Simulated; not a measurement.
# Er3Se: what a guessed cell relaxes into

Where does this trial cell of Er3Se go when cell and atoms are let free?

Computed with an electronic-structure code (DFT PBE, scalar-relativistic, plane waves, PAW; 4f electrons in the core of a trivalent norm-conserving potential, unless a step's input says otherwise).

**1. The system as given**

It takes space group P4/mmm (No. 123, tetragonal). The conventional cell has a = 3.654 Å, b = 3.654 Å, c = 9.543 Å, α = 90.00°, β = 90.00°, γ = 90.00°. Er (site symmetry 4mm) has 4 Se at 3.42 Å and 8 Er at 3.62 to 3.65 Å in its first shell of neighbours. Er (site symmetry 4/mmm) is surrounded by 12 Er at 3.62 to 3.65 Å. Se (site symmetry 4/mmm) is surrounded by 8 Er at 3.42 Å.

Coordinates:

```xyz
4
Lattice="3.6543 0.0000 0.0000 0.0000 3.6543 0.0000 0.0000 0.0000 9.5432" Properties=species:S:1:pos:R:3 pbc="T T T"
Er    1.8272    1.8272    7.3049
Er    0.0000    0.0000    4.7716
Er    1.8272    1.8272    2.2384
Se    0.0000    0.0000    0.0000
```

Recipe of the guess: species swapped into a database cell of Dy3Mg (P4/mmm, No. 123), with Er on the Dy sites and Se on the Mg sites. Its size is a rough estimate.

**2. A first look at the guess**

File input.yaml:

```yaml
crystal:
  lattice:
    - [3.65430041, 0.0, 0.0]
    - [0.0, 3.65430041, 0.0]
    - [0.0, 0.0, 9.5432478]
  atoms:
    - { symbol: Er, position: [0.5, 0.5, 0.76545179] }
    - { symbol: Er, position: [0.0, 0.0, 0.5] }
    - { symbol: Er, position: [0.5, 0.5, 0.23454821] }
    - { symbol: Se, position: [0.0, 0.0, 0.0] }
basis:
  ecutwfc: 770
kpoints:
  mp_grid: { grid: [6, 6, 2] }
hamiltonian:
  xc: pbe
  pseudopotentials:
    kind: paw
    paw: { Er: "pseudopotentials/pbe/nc/lanthanide_3plus/Er.nc.paw" }
scf:
  occupations: { method: gaussian, width: 0.1 }
  lower_state_search: "off"
output:
  forces: true
  stress: true
  eigenvalues: true
```

Command:

```sh
$ dft run input.yaml --threads 1 --pin off --max-ram 2560MiB --backend cpu --events-out ev --progress --plain --runs-dir out
```

Log (excerpt; [...] marks lines left out):

```text
[...]
SCF converged after 12 iterations
Free energy (F): -9156.101938 eV
[...]
E sigma→0 (E₀):  -9156.090171 eV
Entropy (-TS):   -0.023534 eV (-5.883 meV/atom)
Fermi energy:    8.849394 eV
[...]
--- Forces (eV/Å), atoms counted from 1 ---
  atom   1  Er     0.00000000     0.00000000     1.12882296
  atom   2  Er     0.00000000     0.00000000     0.00000000
  atom   3  Er    -0.00000000     0.00000000    -1.12882296
  atom   4  Se    -0.00000000     0.00000000     0.00000000
[...]
--- Stress (GPa, compression-positive) ---
       -4.483886       0.000000       0.000000
        0.000000      -4.483886      -0.000000
        0.000000      -0.000000     -10.245536
  P = ⅓ Tr σ = -6.4044 GPa (-64.044 kbar)
--- Band table (eV; the first three rows and the last of 20) ---
[...]
```

Wall time 18 s (1 thread of Arm Neoverse V1, shared host); peak memory 0.48 GiB.

Read-out: pressure -6.4 GPa, largest force 1.13 eV/Å, gap on this mesh none (metal). A guess like this is first relaxed loosely on the coarse mesh.

[end of part 1 of 3]
